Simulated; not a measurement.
# RbAs4: one candidate of a structure search, part 2 of 3

Aim: relax a trial structure of RbAs4 and see where it ends.

DFT PBE, scalar-relativistic, plane waves, PAW.

## Step 3: Rough relaxation on the coarse mesh

Contents of input.yaml:

```yaml
crystal:
  lattice:
    - [2.8094086, -1.67974064, 0.0]
    - [2.8094086, 1.67974064, 0.0]
    - [-1.95007731, 0.0, 13.49272177]
  atoms:
    - { symbol: Rb, position: [0.0, 0.0, 0.0] }
    - { symbol: As, position: [0.37529886, 0.37529886, 0.2228321] }
    - { symbol: As, position: [0.81010902, 0.81010902, 0.41817838] }
    - { symbol: As, position: [0.18989098, 0.18989098, 0.58182162] }
    - { symbol: As, position: [0.62470114, 0.62470114, 0.7771679] }
basis:
  ecutwfc: 420
kpoints:
  mp_grid: { grid: [6, 6, 2] }
hamiltonian:
  xc: pbe
scf:
  occupations: { method: gaussian, width: 0.1 }
  lower_state_search: "off"
output:
  forces: true
  stress: true
  eigenvalues: true
relax:
  adjacent_minimum: "off"
  f_tol: 0.04
  max_steps: 70
  cell: { stress_tol: 0.4 }
```

On the command line:

```console
> dft run input.yaml --threads 1 --pin off --max-ram 2560MiB --backend cpu --events-out ev --progress --plain --runs-dir out
```

Output:

```text
Warning: RAYON_NUM_THREADS=1 ignored (pool sized by the plan → 1); use --threads N
Engine: dft, aarch64-unknown-linux-gnu
Pseudopotentials: kind: paw
Pseudopotential: Rb, paw, valence charge 9, recommended cutoff 420 eV (normal), Rb.paw
Pseudopotential: As, paw, valence charge 15, recommended cutoff 420 eV (normal), As.paw
Functional definition: PBE
  parameter kappa = 0.804
  parameter beta = 0.06672455060314922
  exchange = pbe_x(kappa = kappa, mu = beta*pi^2/3)
  correlation = pbe_c(beta = beta)
Crystal: 5 atoms, lattice volume = 127.346 Å³
Basis set: ecut = 420 eV, 2533 PW (Γ), exchange–correlation on 48×48×192 points (8 copies of the dense FFT grid, shifted against one another)
Bands: 42, of which v1, the nominal top of the filled ones, is band 35 counted from 1 (34 counted from 0)
Symmetry: 4 space group operations
Space group: C2/m (ITA 12), of the structure as read, at distance tolerance 5.0e-5 Å
k-points: 26 of 72
Non-local potential: Rb, projectors of the file, l = 0: 3, l = 1: 2, l = 2: 2
Non-local potential: As, projectors of the file, l = 0: 2, l = 1: 2, l = 2: 3, l = 3: 1
PAW form: soft (Blöchl's): semilocal exchange-correlation on the pseudo side does not see the compensation charge
PAW one-centre angular grid: Rb, 110 points (default); XC on 64 Gauss nodes
PAW one-centre angular grid: As, 590 points (default); XC on 64 Gauss nodes
Initial density: superposition of atomic densities (neutral atoms: chi_scale 0, normalization atom), corrected by the library's trained network
Initial wavefunctions: pseudopotential atomic-orbital guess
Functional: x = pbe(κ = 0.804, μ = 0.2195149727645171), c = pbe(β = 0.06672455060314922)
SCF iter   1: F=—  HF=-22688.936238 eV  |F-HF|=—  |Δ(HF+E_count)|=         —  Δρ=3.06e-3  dr2=1.02e-1  ethr=1.77e-3  ⟨swp⟩=8.7  Hψ=4326  notcnv=0
preconditioner: auto → Kerker (q_TF=auto, 2.463 Å⁻¹)  [metal: Δε(μ)=0.050 eV  Ē_g=9.128 eV  σ=0.100 eV  W_gap=0.28  n_scr=38 (ndim 8)  ℏωp=17.1 eV  f_vac=0.000  D(μ)=4.93/eV (n_scr^D=46)]
SCF iter   2: F=—  HF=-22688.932572 eV  |F-HF|=—  |Δ(HF+E_count)|=   3.67e-3  Δρ=1.36e-3  dr2=1.31e-2  ethr=1.47e-4  ⟨swp⟩=1.0  Hψ=1300  notcnv=0
SCF iter   3: F=—  HF=-22688.932216 eV  |F-HF|=—  |Δ(HF+E_count)|=   3.55e-4  Δρ=5.71e-4  dr2=1.91e-3  ethr=1.89e-5  ⟨swp⟩=1.0  Hψ=1033  notcnv=0
SCF iter   4: F=—  HF=-22688.932198 eV  |F-HF|=—  |Δ(HF+E_count)|=   1.79e-5  Δρ=2.81e-4  dr2=2.63e-4  ethr=2.77e-6  ⟨swp⟩=2.3  Hψ=1671  notcnv=0
SCF iter   5: F=—  HF=-22688.932199 eV  |F-HF|=—  |Δ(HF+E_count)|=   1.18e-6  Δρ=9.13e-5  dr2=1.13e-4  ethr=3.82e-7  ⟨swp⟩=2.1  Hψ=1268  notcnv=0
SCF iter   6: F=—  HF=-22688.932197 eV  |F-HF|=—  |Δ(HF+E_count)|=   2.60e-6  Δρ=4.30e-5  dr2=8.62e-6  ethr=1.64e-7  ⟨swp⟩=2.1  Hψ=1848  notcnv=0
SCF iter   7: F=—  HF=-22688.932189 eV  |F-HF|=—  |Δ(HF+E_count)|=   8.27e-6  Δρ=2.26e-5  dr2=5.02e-6  ethr=1.25e-8  ⟨swp⟩=2.0  Hψ=1926  notcnv=0
SCF iter   8: F=—  HF=-22688.932188 eV  |F-HF|=—  |Δ(HF+E_count)|=   2.09e-7  Δρ=1.25e-5  dr2=2.14e-6  ethr=7.27e-9  ⟨swp⟩=1.3  Hψ=1043  notcnv=0
SCF iter   9: F=—  HF=-22688.932188 eV  |F-HF|=—  |Δ(HF+E_count)|=   1.79e-7  Δρ=4.47e-6  dr2=2.72e-7  ethr=3.10e-9  ⟨swp⟩=2.0  Hψ=1084  notcnv=0
SCF iter  10: F=-22688.932188 eV  HF=-22688.932188 eV  |F-HF|=1.00e-8  |Δ(HF+E_count)|=   2.82e-8  Δρ=1.06e-6  dr2=1.17e-8  ethr=1.45e-10  ⟨swp⟩=8.7  Hψ=4546  notcnv=0
SCF 1 converged in 10 iterations: F = -22688.932188 eV  dr2 = 1.17e-8
relax step   1: F+E_penalty+E_count = -22688.93218817 eV  Δ(F+E_penalty+E_count) = +0.000e0 eV  max|allowed force component| = 6.480e-1 eV/Å  Δτ_max = 0.0000 Å  P = -4.158 GPa  Ω = 127.346 Å³  (10 SCF iters, dr2 threshold 1.00e-7 eV, accepted)
Crystal: 5 atoms, lattice volume = 119.402 Å³
Basis set: ecut = 420 eV, 2371 PW (Γ), exchange–correlation on 48×48×192 points (8 copies of the dense FFT grid, shifted against one another)
Initial density: handed on by an earlier stage of this run
Initial wavefunctions: those handed on with the density
SCF iter   1: F=—  HF=-22689.601055 eV  |F-HF|=—  |Δ(HF+E_count)|=         —  Δρ=1.04e-2  dr2=2.55e0  ethr=3.10e-3  ⟨swp⟩=7.0  Hψ=4036  notcnv=0
preconditioner: auto → Kerker (q_TF=auto, 2.490 Å⁻¹)  [metal: Δε(μ)=0.087 eV  Ē_g=9.533 eV  σ=0.100 eV  W_gap=0.45  n_scr=38 (ndim 8)  ℏωp=17.7 eV  f_vac=0.000  D(μ)=2.50/eV (n_scr^D=6)]
SCF iter   2: F=—  HF=-22689.508310 eV  |F-HF|=—  |Δ(HF+E_count)|=   9.27e-2  Δρ=6.37e-3  dr2=1.18e0  ethr=3.10e-3  ⟨swp⟩=1.2  Hψ=1308  notcnv=0  defer=4
SCF iter   3: F=—  HF=-22689.438721 eV  |F-HF|=—  |Δ(HF+E_count)|=   6.96e-2  Δρ=2.30e-3  dr2=4.69e-2  ethr=1.72e-3  ⟨swp⟩=2.2  Hψ=1221  notcnv=0  defer=15
SCF iter   4: F=—  HF=-22689.428495 eV  |F-HF|=—  |Δ(HF+E_count)|=   1.02e-2  Δρ=1.74e-3  dr2=2.11e-2  ethr=6.80e-5  ⟨swp⟩=2.1  Hψ=1455  notcnv=0  defer=43
SCF iter   5: F=—  HF=-22689.425245 eV  |F-HF|=—  |Δ(HF+E_count)|=   3.25e-3  Δρ=8.98e-4  dr2=1.03e-2  ethr=3.06e-5  ⟨swp⟩=2.0  Hψ=1174  notcnv=0  defer=43
SCF iter   6: F=—  HF=-22689.424843 eV  |F-HF|=—  |Δ(HF+E_count)|=   4.02e-4  Δρ=5.06e-4  dr2=2.65e-3  ethr=1.49e-5  ⟨swp⟩=1.9  Hψ=1076  notcnv=0  defer=43
SCF iter   7: F=—  HF=-22689.424560 eV  |F-HF|=—  |Δ(HF+E_count)|=   2.83e-4  Δρ=1.96e-4  dr2=1.85e-4  ethr=3.84e-6  ⟨swp⟩=2.0  Hψ=1443  notcnv=0  defer=43
SCF iter   8: F=—  HF=-22689.424515 eV  |F-HF|=—  |Δ(HF+E_count)|=   4.51e-5  Δρ=9.05e-5  dr2=3.87e-5  ethr=2.68e-7  ⟨swp⟩=2.0  Hψ=1957  notcnv=0  defer=56
SCF iter   9: F=—  HF=-22689.424512 eV  |F-HF|=—  |Δ(HF+E_count)|=   2.94e-6  Δρ=2.51e-5  dr2=3.10e-6  ethr=5.60e-8  ⟨swp⟩=2.5  Hψ=1533  notcnv=0  defer=56
SCF iter  10: F=-22689.424512 eV  HF=-22689.424512 eV  |F-HF|=8.47e-8  |Δ(HF+E_count)|=   2.84e-8  Δρ=6.86e-6  dr2=1.63e-7  ethr=7.25e-10  ⟨swp⟩=9.0  Hψ=5487  notcnv=0
SCF 2 converged in 10 iterations: F = -22689.424512 eV  dr2 = 1.63e-7
relax step   2: F+E_penalty+E_count = -22689.42451151 eV  Δ(F+E_penalty+E_count) = -4.923e-1 eV  max|allowed force component| = 4.734e-1 eV/Å  Δτ_max = 0.1170 Å  P = -0.673 GPa  Ω = 119.402 Å³  energy of the carried Pulay correction = +8.141e-4 eV  (10 SCF iters, dr2 threshold 5.00e-7 eV, accepted)
Crystal: 5 atoms, lattice volume = 116.674 Å³
Basis set: ecut = 420 eV, 2325 PW (Γ), exchange–correlation on 48×48×192 points (8 copies of the dense FFT grid, shifted against one another)
iter 1 solved again at ethr=5.30e-4 eV; its pass at ethr=3.10e-3 eV (dr2=3.65e-1 eV) is discarded
SCF iter   1: F=—  HF=-22689.791324 eV  |F-HF|=—  |Δ(HF+E_count)|=         —  Δρ=7.85e-3  dr2=3.62e-1  ethr=5.30e-4  ⟨swp⟩=1.0  Hψ=5602  notcnv=0
preconditioner: auto → Kerker (q_TF=auto, 2.500 Å⁻¹)  [metal: Δε(μ)=0.014 eV  Ē_g=9.823 eV  σ=0.100 eV  W_gap=0.08  n_scr=36 (ndim 8)  ℏωp=17.9 eV  f_vac=0.000  D(μ)=3.31/eV (n_scr^D=24)]
SCF iter   2: F=—  HF=-22689.769593 eV  |F-HF|=—  |Δ(HF+E_count)|=   2.17e-2  Δρ=4.87e-3  dr2=1.65e-1  ethr=5.24e-4  ⟨swp⟩=1.9  Hψ=1163  notcnv=0
SCF iter   3: F=—  HF=-22689.755862 eV  |F-HF|=—  |Δ(HF+E_count)|=   1.37e-2  Δρ=1.36e-3  dr2=2.48e-3  ethr=2.39e-4  ⟨swp⟩=2.2  Hψ=1411  notcnv=0  defer=1
SCF iter   4: F=—  HF=-22689.754961 eV  |F-HF|=—  |Δ(HF+E_count)|=   9.01e-4  Δρ=6.82e-4  dr2=1.21e-3  ethr=3.59e-6  ⟨swp⟩=2.0  Hψ=1962  notcnv=0  defer=1
SCF iter   5: F=—  HF=-22689.754830 eV  |F-HF|=—  |Δ(HF+E_count)|=   1.31e-4  Δρ=3.11e-4  dr2=1.13e-3  ethr=1.75e-6  ⟨swp⟩=2.3  Hψ=1760  notcnv=0  defer=1
SCF iter   6: F=—  HF=-22689.754777 eV  |F-HF|=—  |Δ(HF+E_count)|=   5.28e-5  Δρ=1.54e-4  dr2=2.76e-4  ethr=1.64e-6  ⟨swp⟩=1.0  Hψ=1084  notcnv=0  defer=1
SCF iter   7: F=—  HF=-22689.754758 eV  |F-HF|=—  |Δ(HF+E_count)|=   1.89e-5  Δρ=4.55e-5  dr2=7.49e-6  ethr=4.00e-7  ⟨swp⟩=2.1  Hψ=1679  notcnv=0  defer=1
SCF iter   8: F=—  HF=-22689.754753 eV  |F-HF|=—  |Δ(HF+E_count)|=   5.21e-6  Δρ=2.73e-5  dr2=4.20e-6  ethr=1.09e-8  ⟨swp⟩=2.0  Hψ=1975  notcnv=0  defer=1
SCF iter   9: F=—  HF=-22689.754753 eV  |F-HF|=—  |Δ(HF+E_count)|=   1.62e-7  Δρ=1.46e-5  dr2=1.18e-6  ethr=6.09e-9  ⟨swp⟩=2.3  Hψ=1847  notcnv=0  defer=1
SCF iter  10: F=-22689.754752 eV  HF=-22689.754752 eV  |F-HF|=9.28e-8  |Δ(HF+E_count)|=   1.70e-7  Δρ=4.53e-6  dr2=1.14e-7  ethr=7.25e-10  ⟨swp⟩=6.6  Hψ=4440  notcnv=0
SCF 3 converged in 10 iterations: F = -22689.754752 eV  dr2 = 1.14e-7
relax step   3: F+E_penalty+E_count = -22689.75475237 eV  Δ(F+E_penalty+E_count) = -3.302e-1 eV  max|allowed force component| = 3.437e-1 eV/Å  Δτ_max = 0.1039 Å  P = +2.069 GPa  Ω = 116.674 Å³  energy of the carried Pulay correction = +1.106e-3 eV  (10 SCF iters, dr2 threshold 5.00e-7 eV, accepted)
[... from here on, the SCF cycles and remarks between the steps are left out ...]
relax step   4: F+E_penalty+E_count = -22690.13988987 eV  Δ(F+E_penalty+E_count) = -3.851e-1 eV  max|allowed force component| = 5.379e-1 eV/Å  Δτ_max = 0.1239 Å  P = +2.212 GPa  Ω = 118.080 Å³  energy of the carried Pulay correction = +9.547e-4 eV  (8 SCF iters, dr2 threshold 5.00e-7 eV, accepted)
relax step   5: F+E_penalty+E_count = -22690.46623098 eV  Δ(F+E_penalty+E_count) = -3.263e-1 eV  max|allowed force component| = 1.086e0 eV/Å  Δτ_max = 0.1591 Å  P = +1.590 GPa  Ω = 121.524 Å³  energy of the carried Pulay correction = +5.915e-4 eV  (7 SCF iters, dr2 threshold 5.00e-7 eV, accepted)
relax step   6: F+E_penalty+E_count = -22691.54356847 eV  Δ(F+E_penalty+E_count) = -1.077e0 eV  max|allowed force component| = 1.811e0 eV/Å  Δτ_max = 0.1699 Å  P = +1.614 GPa  Ω = 124.167 Å³  energy of the carried Pulay correction = +3.196e-4 eV  (7 SCF iters, dr2 threshold 5.00e-7 eV, accepted)
relax step   7: F+E_penalty+E_count = -22692.14554228 eV  Δ(F+E_penalty+E_count) = -6.020e-1 eV  max|allowed force component| = 6.127e-1 eV/Å  Δτ_max = 0.1882 Å  P = +3.946 GPa  Ω = 125.301 Å³  energy of the carried Pulay correction = +2.047e-4 eV  (7 SCF iters, dr2 threshold 5.00e-7 eV, accepted)
relax step   8: F+E_penalty+E_count = -22692.27590186 eV  Δ(F+E_penalty+E_count) = -1.304e-1 eV  max|allowed force component| = 6.402e-1 eV/Å  Δτ_max = 0.1398 Å  P = +0.299 GPa  Ω = 138.582 Å³  energy of the carried Pulay correction = -1.068e-3 eV  (8 SCF iters, dr2 threshold 5.00e-7 eV, accepted)
relax step   9: F+E_penalty+E_count = -22692.34305201 eV  Δ(F+E_penalty+E_count) = -6.715e-2 eV  max|allowed force component| = 2.323e-1 eV/Å  Δτ_max = 0.1331 Å  P = -0.649 GPa  Ω = 136.727 Å³  energy of the carried Pulay correction = -8.982e-4 eV  (6 SCF iters, dr2 threshold 5.00e-7 eV, accepted)
relax step  10: F+E_penalty+E_count = -22692.34863262 eV  Δ(F+E_penalty+E_count) = -5.581e-3 eV  max|allowed force component| = 9.830e-2 eV/Å  Δτ_max = 0.0990 Å  P = +1.245 GPa  Ω = 131.837 Å³  energy of the carried Pulay correction = -4.380e-4 eV  (6 SCF iters, dr2 threshold 5.00e-7 eV, accepted)
relax step  11: F+E_penalty+E_count = -22692.36676149 eV  Δ(F+E_penalty+E_count) = -1.813e-2 eV  max|allowed force component| = 1.034e-1 eV/Å  Δτ_max = 0.0569 Å  P = -0.072 GPa  Ω = 134.996 Å³  energy of the carried Pulay correction = -7.373e-4 eV  (7 SCF iters, dr2 threshold 5.00e-7 eV, accepted)
relax step  12: F+E_penalty+E_count = -22692.37067299 eV  Δ(F+E_penalty+E_count) = -3.912e-3 eV  max|allowed force component| = 1.991e-2 eV/Å  Δτ_max = 0.0286 Å  P = -0.015 GPa  Ω = 134.791 Å³  energy of the carried Pulay correction = -7.181e-4 eV  (5 SCF iters, dr2 threshold 5.00e-7 eV, accepted)
relax step  13: F+E_penalty+E_count = -22692.45869389 eV  Δ(F+E_penalty+E_count) = -8.802e-2 eV  max|allowed force component| = 2.065e-2 eV/Å  Δτ_max = 0.0000 Å  P = +0.982 GPa  Ω = 134.791 Å³  stress off target by 1.68e0 GPa  SCF on the basis re-selected at this cell (its energy is not comparable with the rows above)  (6 SCF iters)
relax step  14: F+E_penalty+E_count = -22692.47764466 eV  Δ(F+E_penalty+E_count) = -1.895e-2 eV  max|allowed force component| = 1.360e-2 eV/Å  Δτ_max = 0.0138 Å  P = +0.161 GPa  Ω = 136.945 Å³  energy of the carried Pulay correction = -1.966e-4 eV  (5 SCF iters, dr2 threshold 5.00e-7 eV, accepted)
iter 1 solved again at ethr=3.22e-7 eV; its pass at ethr=3.10e-3 eV (dr2=2.22e-4 eV) is discarded
SCF iter   1: F=—  HF=-22692.477822 eV  |F-HF|=—  |Δ(HF+E_count)|=         —  Δρ=2.16e-5  dr2=2.56e-7  ethr=3.22e-7  ⟨swp⟩=3.1  Hψ=7007  notcnv=0
preconditioner: auto → LDOS  [insulator: Δε(μ)=0.213 eV  Ē_g=9.929 eV  σ=0.100 eV  W_gap=0.55  n_scr=36 (ndim 8)  ℏωp=16.5 eV  f_vac=0.054  D(μ)=0.77/eV (n_scr^D=2)  ε∞_Penn≈3.8  β→1.0]
SCF iter   2: F=—  HF=-22692.477844 eV  |F-HF|=—  |Δ(HF+E_count)|=   2.20e-5  Δρ=7.98e-6  dr2=1.78e-7  ethr=3.70e-10  ⟨swp⟩=2.6  Hψ=2066  notcnv=0
SCF iter   3: F=—  HF=-22692.477844 eV  |F-HF|=—  |Δ(HF+E_count)|=   1.77e-7  Δρ=2.98e-6  dr2=3.16e-8  ethr=2.57e-10  ⟨swp⟩=2.0  Hψ=1732  notcnv=0
SCF iter   4: F=—  HF=-22692.477844 eV  |F-HF|=—  |Δ(HF+E_count)|=   2.76e-8  Δρ=1.10e-6  dr2=7.47e-9  ethr=4.58e-11  ⟨swp⟩=2.0  Hψ=1627  notcnv=0
SCF iter   5: F=-22692.477844 eV  HF=-22692.477844 eV  |F-HF|=2.33e-10  |Δ(HF+E_count)|=  3.20e-10  Δρ=2.22e-7  dr2=8.28e-11  ethr=4.64e-12  ⟨swp⟩=4.8  Hψ=3828  notcnv=0
SCF 15 converged in 5 iterations: F = -22692.477844 eV  dr2 = 8.28e-11
relax step  15: F+E_penalty+E_count = -22692.47784398 eV  Δ(F+E_penalty+E_count) = -1.993e-4 eV  max|allowed force component| = 1.352e-2 eV/Å  Δτ_max = 0.0000 Å  P = +0.159 GPa  Ω = 136.945 Å³  stress off target by 3.76e-1 GPa  SCF on the basis re-selected at this cell (its energy is not comparable with the rows above)  (5 SCF iters)
basis re-selected at this cell: Δ(F+E_penalty+E_count) = -1.993e-4 eV, ΔP = -0.002 GPa vs the last step (what re-selecting the basis moved, of the pressure what is left beyond the Pulay correction that the steps carried, after the strain that the cell walked since its last selection, with what the two solves' SCF thresholds leave and, on support functions, any second-order correction that the steps lacked; it is no measure of the basis error at this ecutwfc). This SCF's stress stands 3.76e-1 GPa from its target on what of the cell is left free (relax.cell.stress_tol is 4.00e-1 GPa) and its largest allowed force component is 1.35e-2 eV/Å (relax.f_tol is 4.00e-2 eV/Å): within both
SCF converged after 5 iterations
Free energy (F): -22692.477844 eV
Harris-Foulkes:  -22692.477844 eV  (|F-HF|=2.33e-10)
Internal energy: -22692.473992 eV  (E = F + TS)
E sigma→0 (E₀):  -22692.475918 eV
Entropy (-TS):   -0.003852 eV (-0.770 meV/atom)
Fermi energy:    8.710941 eV
--- Per-component energies (eV) ---
  E_band       = -1122.392753
  E_kinetic    = 600.691250
  E_local      = -10048.487545  (includes V_loc(G=0)·N_el)
  E_nonlocal   = -2509.753547
  E_hartree    = 5196.324443
  E_xc         = -446.764293
  E_vxc        = -452.730850  (∫ρ·V_xc dr)
  E_paw        = -9956.138648  (= ΣΔE_a)
  E_vpaw       = 895.238775  (= ΣTr[D̂ρ^β])
  E_aug_tail   = 0.000033  (compensation charges beyond the density's cutoff)
  E_ewald      = -5528.345686
  E_smearing   = -0.003852  (= −TS)
  E_closure    = 0.000000  (closes the sum)
  Σ components = -22692.477844   (vs F -22692.477844, Δ=0.00e0)
--- Forces (eV/Å), atoms counted from 1 ---
  atom   1  Rb     0.00000000     0.00000000     0.00000000
  atom   2  As    -0.00507367     0.00000000    -0.00657606
  atom   3  As     0.01110848    -0.00000000     0.01352343
  atom   4  As    -0.01110848     0.00000000    -0.01352343
  atom   5  As     0.00507367    -0.00000000     0.00657606
  max |Σ_I F_I| component: 1.73e-18 eV/Å
--- Stress (GPa, compression-positive) ---
        0.374651       0.000000       0.020503
        0.000000       0.150071      -0.000000
        0.020503      -0.000000      -0.047587
  P = ⅓ Tr σ = 0.1590 GPa (1.590 kbar)
--- Band table (eV; the first three rows and the last of 26) ---
  k-point 0: bands = ["-27.9237", "-27.9237", "-27.9211", "-27.9210", "-27.8854", "-27.8850", "-27.8785", "-27.8776", "-27.8655", "-27.8603", "-27.5678", "-27.5677", "-27.5675", "-27.5674", "-27.4890", "-27.4889", "-27.4888", "-27.4888", "-27.4634", "-27.4633", "-19.9604", "-5.7147", "-5.0500", "-3.8852", "-3.8416", "-3.8401", "-0.4052", "1.5037", "6.0522", "6.0566", "6.2063", "6.2191", "6.4598", "6.7924", "7.5127", "9.0702", "9.0831", "9.7021", "10.2459", "10.4603", "10.4848", "13.2007"]
  k-point 1: bands = ["-27.9237", "-27.9236", "-27.9211", "-27.9210", "-27.8854", "-27.8850", "-27.8785", "-27.8776", "-27.8655", "-27.8603", "-27.5678", "-27.5677", "-27.5675", "-27.5674", "-27.4890", "-27.4889", "-27.4888", "-27.4888", "-27.4634", "-27.4633", "-19.9604", "-5.7681", "-4.8844", "-4.0471", "-3.8416", "-3.8401", "-0.2136", "1.3118", "6.0621", "6.0667", "6.1918", "6.2048", "6.5541", "6.7901", "7.5625", "9.1439", "9.1564", "9.5712", "10.2624", "10.3298", "10.3552", "13.1120"]
  k-point 2: bands = ["-27.9237", "-27.9228", "-27.9206", "-27.9204", "-27.8851", "-27.8846", "-27.8780", "-27.8769", "-27.8651", "-27.8606", "-27.5687", "-27.5684", "-27.5674", "-27.5671", "-27.4897", "-27.4897", "-27.4893", "-27.4892", "-27.4630", "-27.4629", "-19.9469", "-5.4337", "-4.8018", "-4.0040", "-3.8753", "-3.8418", "-0.4637", "0.8255", "4.2334", "5.3933", "5.4191", "6.0018", "6.7344", "7.2045", "8.3764", "9.3283", "9.6935", "9.7235", "10.4377", "10.9347", "11.2555", "12.3276"]
  k-point 25: bands = ["-27.9238", "-27.9210", "-27.9189", "-27.9178", "-27.8852", "-27.8817", "-27.8762", "-27.8754", "-27.8638", "-27.8619", "-27.5714", "-27.5714", "-27.5665", "-27.5663", "-27.4924", "-27.4922", "-27.4904", "-27.4902", "-27.4618", "-27.4617", "-19.9055", "-4.5231", "-3.9801", "-3.9753", "-3.5564", "-3.4742", "-2.1601", "-1.4239", "3.3663", "4.3777", "4.8340", "5.2442", "5.3512", "6.6414", "7.9510", "9.8682", "10.0438", "10.1823", "10.4058", "11.9319", "12.3958", "13.5597"]
--- Relaxed structure (13 steps of the walk, 13 accepted, 2 SCFs on fresh bases) ---
  F+E_penalty+E_count = -22692.47784398 eV   max|allowed force component| = 1.352e-2 eV/Å   (the final SCF, on the basis selected at the relaxed cell)
  cell:  # Å, volume = 136.9449 Å³
    - [3.4670197498329838, -2.0060359152045772, 0.012885764518542188]
    - [3.4670197498329838, 2.0060359152045772, 0.012885764518542188]
    - [-2.3446544984694464, 0.0, 9.836404783578736]
  atoms:
    - { symbol: Rb, position: [1.7963100339069315e-19, 1.7963100339069315e-19, 2.5070633159248593e-19] }
    - { symbol: As, position: [0.4260565441084385, 0.4260565441084385, 0.2759082336371062] }
    - { symbol: As, position: [0.7982935434501462, 0.7982935434501462, 0.392842501882634] }
    - { symbol: As, position: [0.2017064565498536, 0.2017064565498536, 0.6071574981173657] }
    - { symbol: As, position: [0.5739434558915614, 0.5739434558915614, 0.7240917663628941] }
```

Wall time 1.9 min (1 thread of Arm Neoverse V2, shared host); peak memory 0.44 GiB.

Relaxation path:

```
step  E - E(step 1) (eV/cell)  largest force component (eV/Å)  pressure (GPa)  volume (Å³)
   1                   0.0000                          0.6480           -4.16       127.35
   2                  -0.4923                          0.4734           -0.67       119.40
   3                  -0.8226                          0.3437            2.07       116.67
   4                  -1.2077                          0.5379            2.21       118.08
   5                  -1.5340                          1.0859            1.59       121.52
   6                  -2.6114                          1.8113            1.61       124.17
   7                  -3.2134                          0.6127            3.95       125.30
   8                  -3.3437                          0.6402            0.30       138.58
   9                  -3.4109                          0.2323           -0.65       136.73
  10                  -3.4164                          0.0983            1.25       131.84
  11                  -3.4346                          0.1034           -0.07       135.00
  12                  -3.4385                          0.0199           -0.01       134.79
  13                  -3.5265                          0.0207            0.98       134.79
  14                  -3.5455                          0.0136            0.16       136.94
  15                  -3.5457                          0.0135            0.16       136.94
```

Step 1 is the start. Steps 13, 15 each repeat the geometry before them on a plane-wave basis chosen anew, so the energy can jump there without any move.

Lengths and angles in the start's conventional setting:

|  | before | after | change |
| --- | --- | --- | --- |
| a (Å) | 5.619 | 6.934 | +23.4 % |
| b (Å) | 3.359 | 4.012 | +19.4 % |
| c (Å) | 13.633 | 10.112 | -25.8 % |
| β (°) | 98.22 | 103.19 | +5.1 % |
| volume (Å³/atom) | 25.47 | 27.39 | +7.5 % |
| shortest distance (Å) | 2.858 | 2.582 | -9.7 % |
| space group (0.01 Å) | C2/m | C2/m | same |

The run keeps the 4 symmetry operations of the start, so it could not have lowered the symmetry.

(Part 2 of 3 ends here.)
